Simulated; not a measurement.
# Si: energy and stress against strain

The task, for Si: see how energy and stress answer to the strain pattern (0, 0, 1, 0, 0, 0).

Program: an electronic-structure code. Level of theory: DFT LDA, scalar-relativistic, plane waves, PAW. These are calculated values, not measurements.

### 1 The starting structure

The structure is hexagonal, space group P6/mmm (No. 191). Conventional cell: a = 2.621 Å, b = 2.621 Å, c = 2.466 Å, α = 90.00°, β = 90.00°, γ = 120.00°. Si (site symmetry 6/mmm) is surrounded by 8 Si at 2.47 to 2.62 Å.

As a file:

```
CELL_PARAMETERS angstrom
2.62054 0.00000 0.00000
-1.31027 2.26946 0.00000
0.00000 0.00000 2.46635
ATOMIC_POSITIONS crystal
Si 0.00000 0.00000 0.00000
```

It goes back to an entry of the Materials Project, which need not be the stable form.

No relaxation comes first: the listed cell is the starting point.

### 2 The reference cell

Reference values: F = -608.4280 eV; pressure -0.84 GPa; largest force 0.000 eV/Å; gap on the mesh none (metal). It was computed beforehand with the settings of the runs below.

### 3 Setting up energy and stress against strain

The cell is strained by ε times the Voigt pattern (0, 0, 1, 0, 0, 0) (xx, yy, zz, yz, xz, xy; engineering shear), with fractional coordinates fixed (clamped ions). The stress on the pattern is the sum of the stress components weighted by it, tension positive.

### 4 ε = -0.1500

File input.yaml:

```yaml
crystal:
  lattice:
    - [2.6205428149, 0.0, 0.0]
    - [-1.3102714075, 2.2694566494, 0.0]
    - [0.0, 0.0, 2.0964012315]
  atoms:
    - { symbol: Si, position: [0.0, 0.0, 0.0] }
basis:
  ecutwfc: 420
kpoints:
  mp_grid: { grid: [24, 24, 20] }
hamiltonian:
  xc: lda
scf:
  occupations: { method: gaussian, width: 0.15 }
output:
  forces: true
  stress: true
  eigenvalues: true
```

On the command line:

```sh
> dft run input.yaml --threads 1 --pin off --max-ram 2560MiB --backend cpu --events-out ev --progress --plain --runs-dir out
```

The program printed, shortened:

```text
Warning: RAYON_NUM_THREADS=1 ignored (pool sized by the plan → 1); use --threads N
[...]
Pseudopotentials: kind: paw
Pseudopotential: Si, paw, valence charge 4, recommended cutoff 420 eV (normal), Si.paw
Functional definition: SPW92
[...]
Crystal: 1 atoms, lattice volume = 12.468 Å³
Basis set: ecut = 420 eV, 265 PW (Γ)
Bands: 6, of which v1, the nominal top of the filled ones, is band 2 counted from 1 (1 counted from 0)
Symmetry: 24 space group operations
Space group: P6/mmm (ITA 191), of the structure as read, at distance tolerance 2.3e-5 Å
k-points: 671 of 11520
[...]
SCF iter   1: F=—  HF=-607.912874 eV  |F-HF|=—  |Δ(HF+E_count)|=         —  Δρ=6.82e-3  dr2=5.32e-3  ethr=1.77e-3  ⟨swp⟩=5.1  Hψ=38684  notcnv=0
[...]
SCF iter   6: F=-607.910234 eV  HF=-607.910234 eV  |F-HF|=6.34e-11  |Δ(HF+E_count)|=   2.12e-8  Δρ=1.15e-6  dr2=1.50e-10  ethr=1.37e-9  ⟨swp⟩=2.9  Hψ=13684  notcnv=0
the search or the solves at the SCF's close seem to have found levels that the self-consistency loop had missed (the run counts 1). By its estimate they hold under 1e-12 electrons; where the run keeps them, the occupations were computed again with them
[...]
SCF converged after 6 iterations
Free energy (F): -607.910234 eV
[...]
E sigma→0 (E₀):  -607.908560 eV
Entropy (-TS):   -0.003348 eV (-3.348 meV/atom)
Fermi energy:    12.266386 eV
[...]
--- Forces (eV/Å), atoms counted from 1 ---
  atom   1  Si     0.00000000     0.00000000     0.00000000
[...]
--- Stress (GPa, compression-positive) ---
        7.155548       0.000000      -0.000000
        0.000000       7.155548       0.000000
       -0.000000       0.000000     104.221459
  P = ⅓ Tr σ = 39.5109 GPa (395.109 kbar)
--- Band table (eV; the first three rows and the last of 671) ---
  k-point 0: bands = ["-3.2810", "20.6968", "20.9366", "20.9366", "23.3075", "23.3075"]
[...]
```

Wall time 14 s (1 thread of Intel Xeon at 2.50GHz (Skylake/Cascade Lake), shared host); peak memory 0.36 GiB.

### 5 At ε = 0.1125

Edit input.yaml of step 4 so:

```diff
@@ -4,3 +4,3 @@
     - [-1.3102714075, 2.2694566494, 0.0]
-    - [0.0, 0.0, 2.0964012315]
+    - [0.0, 0.0, 2.7438192589]
   atoms:
```

On the command line:

```sh
> dft run input.yaml --threads 1 --pin off --max-ram 2560MiB --backend cpu --events-out ev --progress --plain --runs-dir out
```

The program printed, shortened:

```text
Warning: RAYON_NUM_THREADS=1 ignored (pool sized by the plan → 1); use --threads N
[...]
[... 3 set-up lines as earlier in the session ...]
[...]
Crystal: 1 atoms, lattice volume = 16.318 Å³
Basis set: ecut = 420 eV, 327 PW (Γ)
Bands: 6, of which v1, the nominal top of the filled ones, is band 2 counted from 1 (1 counted from 0)
[... 1 set-up line as earlier in the session ...]
Space group: P6/mmm (ITA 191), of the structure as read, at distance tolerance 2.5e-5 Å
k-points: 671 of 11520
[...]
SCF iter   1: F=—  HF=-608.295637 eV  |F-HF|=—  |Δ(HF+E_count)|=         —  Δρ=4.38e-3  dr2=2.53e-3  ethr=1.77e-3  ⟨swp⟩=5.2  Hψ=37720  notcnv=0
[...]
SCF iter   6: F=-608.294656 eV  HF=-608.294656 eV  |F-HF|=3.15e-11  |Δ(HF+E_count)|=   5.25e-9  Δρ=5.61e-7  dr2=5.97e-11  ethr=3.27e-10  ⟨swp⟩=2.0  Hψ=12628  notcnv=0
[...]
SCF converged after 6 iterations
Free energy (F): -608.294656 eV
[...]
E sigma→0 (E₀):  -608.292269 eV
Entropy (-TS):   -0.004775 eV (-4.775 meV/atom)
Fermi energy:    8.614674 eV
[...]
--- Forces (eV/Å), atoms counted from 1 ---
  atom   1  Si     0.00000000    -0.00000000     0.00000000
[...]
--- Stress (GPa, compression-positive) ---
       -3.391496       0.000000       0.000000
        0.000000      -3.391496       0.000000
        0.000000       0.000000     -20.042432
  P = ⅓ Tr σ = -8.9418 GPa (-89.418 kbar)
--- Band table (eV; the first three rows and the last of 671) ---
  k-point 0: bands = ["-4.6291", "13.0924", "14.8331", "19.6200", "19.6200", "21.4723"]
[...]
```

It took 11 s on 1 thread of Intel Xeon at 2.50GHz (Skylake/Cascade Lake), shared host; peak memory 0.38 GiB.

### 6 At ε = -0.0750

Edit input.yaml of step 5 so:

```diff
@@ -4,3 +4,3 @@
     - [-1.3102714075, 2.2694566494, 0.0]
-    - [0.0, 0.0, 2.7438192589]
+    - [0.0, 0.0, 2.2813778108]
   atoms:
@@ -19 +19,5 @@
   eigenvalues: true
+  write_density: true
+  write_potential: true
+  elf: true
+  volumetric_format: npy
```

On the command line:

```sh
> dft run input.yaml --threads 1 --pin off --max-ram 2560MiB --backend cpu --events-out ev --progress --plain --runs-dir out
```

The program printed, shortened:

```text
[...]
SCF converged after 6 iterations
Free energy (F): -608.342831 eV
[...]
E sigma→0 (E₀):  -608.341245 eV
Entropy (-TS):   -0.003174 eV (-3.174 meV/atom)
Fermi energy:    11.145210 eV
[...]
--- Forces (eV/Å), atoms counted from 1 ---
  atom   1  Si     0.00000000    -0.00000000     0.00000000
[...]
--- Stress (GPa, compression-positive) ---
        3.820705       0.000000       0.000000
        0.000000       3.820705       0.000000
        0.000000       0.000000      29.909961
  P = ⅓ Tr σ = 12.5171 GPa (125.171 kbar)
--- Band table (eV; the first three rows and the last of 671) ---
  k-point 0: bands = ["-3.6795", "19.2814", "20.6228", "20.6228", "22.3217", "22.8011"]
[...]
```

Run time: 14 s. Hardware: 1 thread of Intel Xeon at 2.50GHz (Skylake/Cascade Lake), shared host; peak memory 0.37 GiB.

Density in a lattice plane of the grid's cell (edges 2.62 and 2.28 Å, at 0.000 of the third edge), which holds Si.

Ten even steps from '0' (0.04 e/Å³) to '9' (0.59 e/Å³):
```
001235566555555566553210
122345666554445566654322
334456665544444556665443
566666655443334455666666
777776654433333445667777
999876554332223345567899
999876543322222334567899
999876543322222334567899
999876543222222234567899
999876543322222334567899
999876543322222334567899
999876554332223345567899
777776654433333445667777
566666655443334455666666
334456665544444556665443
122345666554445566654322
001235566555555566553210
000234566655555666543200
```
Columns run along the first of these edges and rows up along the second, over one cell in 24 and 18 even steps from the bottom left corner. Atoms in the plane (fractional): Si at (0.00, 0.00).

ELF in the same plane.

Values, 10 rows by 12 columns:
```
0.40 0.32 0.34 0.52 0.65 0.64 0.62 0.64 0.65 0.52 0.34 0.32
0.47 0.47 0.50 0.58 0.59 0.53 0.49 0.53 0.59 0.58 0.50 0.47
0.77 0.76 0.71 0.64 0.52 0.39 0.33 0.39 0.52 0.64 0.71 0.76
0.90 0.88 0.81 0.66 0.45 0.27 0.20 0.27 0.45 0.66 0.81 0.88
0.92 0.90 0.83 0.66 0.42 0.23 0.16 0.23 0.42 0.66 0.83 0.90
0.90 0.88 0.81 0.66 0.45 0.27 0.20 0.27 0.45 0.66 0.81 0.88
0.77 0.76 0.71 0.64 0.52 0.39 0.33 0.39 0.52 0.64 0.71 0.76
0.47 0.47 0.50 0.58 0.59 0.53 0.49 0.53 0.59 0.58 0.50 0.47
0.40 0.32 0.34 0.52 0.65 0.64 0.62 0.64 0.65 0.52 0.34 0.32
0.59 0.38 0.31 0.51 0.68 0.69 0.66 0.69 0.68 0.51 0.31 0.38
```
Columns run along the first of these edges and rows up along the second, over one cell in 12 and 10 even steps from the bottom left corner. Atoms in the plane (fractional): Si at (0.00, 0.00).

Both are smooth fields of the valence electrons: close to the nuclei they are not physical.

The highest ELF values outside the cores: 0.92 on the Si–Si line, 1.1 Å from Si.

### 7 At ε = 0.0375

Edit input.yaml of step 6 so:

```diff
@@ -4,3 +4,3 @@
     - [-1.3102714075, 2.2694566494, 0.0]
-    - [0.0, 0.0, 2.2813778108]
+    - [0.0, 0.0, 2.5588426796]
   atoms:
@@ -19,5 +19 @@
   eigenvalues: true
-  write_density: true
-  write_potential: true
-  elf: true
-  volumetric_format: npy
```

On the command line:

```sh
> dft run input.yaml --threads 1 --pin off --max-ram 2560MiB --backend cpu --events-out ev --progress --plain --runs-dir out
```

The program printed, shortened:

```text
[...]
SCF converged after 6 iterations
Free energy (F): -608.406278 eV
[...]
E sigma→0 (E₀):  -608.404100 eV
Entropy (-TS):   -0.004356 eV (-4.356 meV/atom)
Fermi energy:    9.547991 eV
[...]
--- Forces (eV/Å), atoms counted from 1 ---
  atom   1  Si    -0.00000000     0.00000000     0.00000000
[...]
--- Stress (GPa, compression-positive) ---
       -1.545194       0.000000      -0.000000
        0.000000      -1.545194       0.000000
       -0.000000       0.000000     -11.011905
  P = ⅓ Tr σ = -4.7008 GPa (-47.008 kbar)
--- Band table (eV; the first three rows and the last of 671) ---
  k-point 0: bands = ["-4.2459", "16.1507", "16.6569", "20.0557", "20.0557", "22.0132"]
[...]
```

It took 11 s on 1 thread of Intel Xeon at 2.50GHz (Skylake/Cascade Lake), shared host; peak memory 0.37 GiB.

### 8 At ε = 0.1500

Edit input.yaml of step 7 so:

```diff
@@ -4,3 +4,3 @@
     - [-1.3102714075, 2.2694566494, 0.0]
-    - [0.0, 0.0, 2.5588426796]
+    - [0.0, 0.0, 2.8363075485]
   atoms:
@@ -19 +19,5 @@
   eigenvalues: true
+  write_density: true
+  write_potential: true
+  elf: true
+  volumetric_format: npy
```

On the command line:

```sh
> dft run input.yaml --threads 1 --pin off --max-ram 2560MiB --backend cpu --events-out ev --progress --plain --runs-dir out
```

The program printed, shortened:

```text
[...]
SCF converged after 6 iterations
Free energy (F): -608.222397 eV
[...]
E sigma→0 (E₀):  -608.219499 eV
Entropy (-TS):   -0.005797 eV (-5.797 meV/atom)
Fermi energy:    8.225481 eV
[...]
--- Forces (eV/Å), atoms counted from 1 ---
  atom   1  Si     0.00000000     0.00000000     0.00000000
[...]
--- Stress (GPa, compression-positive) ---
       -3.939827       0.000000       0.000000
        0.000000      -3.939827       0.000000
        0.000000       0.000000     -21.664610
  P = ⅓ Tr σ = -9.8481 GPa (-98.481 kbar)
--- Band table (eV; the first three rows and the last of 671) ---
  k-point 0: bands = ["-4.8228", "11.7988", "13.9645", "19.3919", "19.3919", "21.2045"]
[...]
```

It took 17 s on 1 thread of Intel Xeon at 2.50GHz (Skylake/Cascade Lake), shared host; peak memory 0.38 GiB.

Density in a lattice plane of the grid's cell (edges 2.62 and 2.84 Å, at 0.000 of the third edge), which holds Si.

Values in e/Å³, 12 rows by 12 columns:
```
0.10 0.16 0.28 0.37 0.38 0.33 0.30 0.33 0.38 0.37 0.28 0.16
0.26 0.29 0.34 0.36 0.32 0.27 0.25 0.27 0.32 0.36 0.34 0.29
0.38 0.38 0.35 0.31 0.25 0.20 0.19 0.20 0.25 0.31 0.35 0.38
0.36 0.34 0.29 0.24 0.18 0.15 0.13 0.15 0.18 0.24 0.29 0.34
0.29 0.27 0.23 0.19 0.14 0.11 0.10 0.11 0.14 0.19 0.23 0.27
0.27 0.25 0.21 0.17 0.13 0.10 0.09 0.10 0.13 0.17 0.21 0.25
0.29 0.27 0.23 0.19 0.14 0.11 0.10 0.11 0.14 0.19 0.23 0.27
0.36 0.34 0.29 0.24 0.18 0.15 0.13 0.15 0.18 0.24 0.29 0.34
0.38 0.38 0.35 0.31 0.25 0.20 0.19 0.20 0.25 0.31 0.35 0.38
0.26 0.29 0.34 0.36 0.32 0.27 0.25 0.27 0.32 0.36 0.34 0.29
0.10 0.16 0.28 0.37 0.38 0.33 0.30 0.33 0.38 0.37 0.28 0.16
0.03 0.09 0.24 0.37 0.40 0.35 0.33 0.35 0.40 0.37 0.24 0.09
```
Columns run along the first of these edges and rows up along the second, over one cell in 12 and 12 even steps from the bottom left corner. Atoms in the plane (fractional): Si at (0.00, 0.00).

ELF in the same plane.

Ten even steps from '0' (0.12) to '9' (0.84):
```
6543457888777888754345
4444567887767788765444
4445667776666677766544
6666777765555567777666
8888877654434456778888
9999876543222345678999
9999876432111234678999
9998765321000123567899
9988754210000012457889
9887654210000012456788
9988754210000012457889
9998765321000123567899
9999876432111234678999
9999876543222345678999
8888877654434456778888
6666777765555567777666
4445667776666677766544
4444567887767788765444
6543457888777888754345
7643457888777888754346
```
Columns run along the first of these edges and rows up along the second, over one cell in 22 and 20 even steps from the bottom left corner. Atoms in the plane (fractional): Si at (0.00, 0.00).

Both are smooth fields of the valence electrons: close to the nuclei they are not physical.

Maxima of ELF outside the ion cores: 0.84 on the Si–Si line, 0.9 Å from Si.

### 9 ε = -0.1125

Edit input.yaml of step 8 so:

```diff
@@ -4,3 +4,3 @@
     - [-1.3102714075, 2.2694566494, 0.0]
-    - [0.0, 0.0, 2.8363075485]
+    - [0.0, 0.0, 2.1888895211]
   atoms:
@@ -19,5 +19 @@
   eigenvalues: true
-  write_density: true
-  write_potential: true
-  elf: true
-  volumetric_format: npy
```

On the command line:

```sh
> dft run input.yaml --threads 1 --pin off --max-ram 2560MiB --backend cpu --events-out ev --progress --plain --runs-dir out
```

The program printed, shortened:

```text
[...]
SCF converged after 6 iterations
Free energy (F): -608.190324 eV
[...]
E sigma→0 (E₀):  -608.188628 eV
Entropy (-TS):   -0.003392 eV (-3.392 meV/atom)
Fermi energy:    11.685141 eV
[...]
--- Forces (eV/Å), atoms counted from 1 ---
  atom   1  Si    -0.00000000    -0.00000000     0.00000000
[...]
--- Stress (GPa, compression-positive) ---
        4.572124       0.000000       0.000000
        0.000000       4.572124       0.000000
        0.000000       0.000000      61.013253
  P = ⅓ Tr σ = 23.3858 GPa (233.858 kbar)
--- Band table (eV; the first three rows and the last of 671) ---
  k-point 0: bands = ["-3.4840", "20.0339", "20.7868", "20.7868", "23.0545", "23.0545"]
[...]
```

Wall time 9.9 s (1 thread of Intel Xeon at 2.50GHz (Skylake/Cascade Lake), shared host); peak memory 0.36 GiB.

### 10 Point ε = 0.0750

Edit input.yaml of step 9 so:

```diff
@@ -4,3 +4,3 @@
     - [-1.3102714075, 2.2694566494, 0.0]
-    - [0.0, 0.0, 2.1888895211]
+    - [0.0, 0.0, 2.6513309692]
   atoms:
```

On the command line:

```sh
> dft run input.yaml --threads 1 --pin off --max-ram 2560MiB --backend cpu --events-out ev --progress --plain --runs-dir out
```

The program printed, shortened:

```text
Warning: RAYON_NUM_THREADS=1 ignored (pool sized by the plan → 1); use --threads N
[...]
[... 3 set-up lines as earlier in the session ...]
[...]
Crystal: 1 atoms, lattice volume = 15.768 Å³
Basis set: ecut = 420 eV, 315 PW (Γ)
Bands: 6, of which v1, the nominal top of the filled ones, is band 2 counted from 1 (1 counted from 0)
[... 2 set-up lines as earlier in the session ...]
k-points: 671 of 11520
[...]
SCF iter   1: F=—  HF=-608.359148 eV  |F-HF|=—  |Δ(HF+E_count)|=         —  Δρ=4.65e-3  dr2=2.89e-3  ethr=1.77e-3  ⟨swp⟩=5.1  Hψ=37669  notcnv=0
[...]
SCF iter   6: F=-608.357953 eV  HF=-608.357953 eV  |F-HF|=2.96e-12  |Δ(HF+E_count)|=   3.10e-9  Δρ=1.69e-7  dr2=6.23e-12  ethr=1.89e-10  ⟨swp⟩=1.8  Hψ=12480  notcnv=0
[...]
SCF converged after 6 iterations
Free energy (F): -608.357953 eV
[...]
E sigma→0 (E₀):  -608.355575 eV
Entropy (-TS):   -0.004755 eV (-4.755 meV/atom)
Fermi energy:    9.053721 eV
[...]
--- Forces (eV/Å), atoms counted from 1 ---
  atom   1  Si     0.00000000     0.00000000     0.00000000
[...]
--- Stress (GPa, compression-positive) ---
       -2.670937       0.000000       0.000000
        0.000000      -2.670937       0.000000
        0.000000       0.000000     -16.577678
  P = ⅓ Tr σ = -7.3065 GPa (-73.065 kbar)
--- Band table (eV; the first three rows and the last of 671) ---
  k-point 0: bands = ["-4.4364", "14.5355", "15.7361", "19.8424", "19.8424", "21.7431"]
[...]
```

Run time: 10 s. Hardware: 1 thread of Intel Xeon at 2.50GHz (Skylake/Cascade Lake), shared host; peak memory 0.37 GiB.

### 11 At ε = -0.0375

Edit input.yaml of step 10 so:

```diff
@@ -4,3 +4,3 @@
     - [-1.3102714075, 2.2694566494, 0.0]
-    - [0.0, 0.0, 2.6513309692]
+    - [0.0, 0.0, 2.3738661004]
   atoms:
```

On the command line:

```sh
> dft run input.yaml --threads 1 --pin off --max-ram 2560MiB --backend cpu --events-out ev --progress --plain --runs-dir out
```

The program printed, shortened:

```text
[...]
SCF converged after 6 iterations
Free energy (F): -608.411545 eV
[...]
E sigma→0 (E₀):  -608.409477 eV
Entropy (-TS):   -0.004136 eV (-4.136 meV/atom)
Fermi energy:    10.590182 eV
[...]
--- Forces (eV/Å), atoms counted from 1 ---
  atom   1  Si     0.00000000     0.00000000     0.00000000
[...]
--- Stress (GPa, compression-positive) ---
        1.235966       0.000000       0.000000
        0.000000       1.235966       0.000000
        0.000000       0.000000      11.482531
  P = ⅓ Tr σ = 4.6515 GPa (46.515 kbar)
--- Band table (eV; the first three rows and the last of 671) ---
  k-point 0: bands = ["-3.8694", "18.4554", "20.0087", "20.4464", "20.4464", "22.5433"]
[...]
```

It took 9.4 s on 1 thread of Intel Xeon at 2.50GHz (Skylake/Cascade Lake), shared host; peak memory 0.36 GiB.

### 12 At ε = 0.1312

Edit input.yaml of step 11 so:

```diff
@@ -4,3 +4,3 @@
     - [-1.3102714075, 2.2694566494, 0.0]
-    - [0.0, 0.0, 2.3738661004]
+    - [0.0, 0.0, 2.789940086]
   atoms:
```

On the command line:

```sh
> dft run input.yaml --threads 1 --pin off --max-ram 2560MiB --backend cpu --events-out ev --progress --plain --runs-dir out
```

The program printed, shortened:

```text
Warning: RAYON_NUM_THREADS=1 ignored (pool sized by the plan → 1); use --threads N
[...]
[... 3 set-up lines as earlier in the session ...]
[...]
Crystal: 1 atoms, lattice volume = 16.592 Å³
Basis set: ecut = 420 eV, 327 PW (Γ)
Bands: 6, of which v1, the nominal top of the filled ones, is band 2 counted from 1 (1 counted from 0)
[... 1 set-up line as earlier in the session ...]
Space group: P6/mmm (ITA 191), of the structure as read, at distance tolerance 2.6e-5 Å
k-points: 671 of 11520
[...]
SCF iter   1: F=—  HF=-608.260192 eV  |F-HF|=—  |Δ(HF+E_count)|=         —  Δρ=4.23e-3  dr2=2.35e-3  ethr=1.77e-3  ⟨swp⟩=5.2  Hψ=37751  notcnv=0
[...]
SCF iter   6: F=-608.259328 eV  HF=-608.259328 eV  |F-HF|=1.61e-10  |Δ(HF+E_count)|=   7.68e-9  Δρ=1.19e-6  dr2=2.86e-10  ethr=4.90e-10  ⟨swp⟩=2.5  Hψ=13242  notcnv=0
[...]
SCF converged after 6 iterations
Free energy (F): -608.259328 eV
[...]
E sigma→0 (E₀):  -608.256689 eV
Entropy (-TS):   -0.005277 eV (-5.277 meV/atom)
Fermi energy:    8.416567 eV
[...]
--- Forces (eV/Å), atoms counted from 1 ---
  atom   1  Si     0.00000000     0.00000000     0.00000000
[...]
--- Stress (GPa, compression-positive) ---
       -3.635228       0.000000       0.000000
        0.000000      -3.635228       0.000000
        0.000000       0.000000     -21.147692
  P = ⅓ Tr σ = -9.4727 GPa (-94.727 kbar)
--- Band table (eV; the first three rows and the last of 671) ---
  k-point 0: bands = ["-4.7256", "12.4299", "14.3949", "19.5069", "19.5069", "21.3384"]
[...]
```

Run time: 11 s. Hardware: 1 thread of Intel Xeon at 2.50GHz (Skylake/Cascade Lake), shared host; peak memory 0.38 GiB.

### 13 Results of the scan

All points in order; energies are free energies above the reference cell:

```
      ε  ΔE (meV/atom)  stress on the pattern (GPa)  pressure (GPa)
-0.1500          517.8                      -104.22            39.5
-0.1125          237.7                       -61.01            23.4
-0.0750           85.2                       -29.91            12.5
-0.0375           16.5                       -11.48             4.7
 0.0000            0.0                         1.17            -0.8
 0.0375           21.8                        11.01            -4.7
 0.0750           70.1                        16.58            -7.3
 0.1125          133.4                        20.04            -8.9
 0.1312          168.7                        21.15            -9.5
 0.1500          205.6                        21.66            -9.8
```

### 14 Results

| quantity | value |
| --- | --- |
| slope of the stress at ε = 0, over ±0.0375 | 300 GPa |

What this shows: The slope of the stress at zero strain, 300 GPa, estimates C33 with clamped ions in this Cartesian frame. The step is wide, so higher orders mix in. No sampled point lies below the undisturbed cell. Compression costs more than tension: 517.8 against 205.6 meV/atom at the ends.
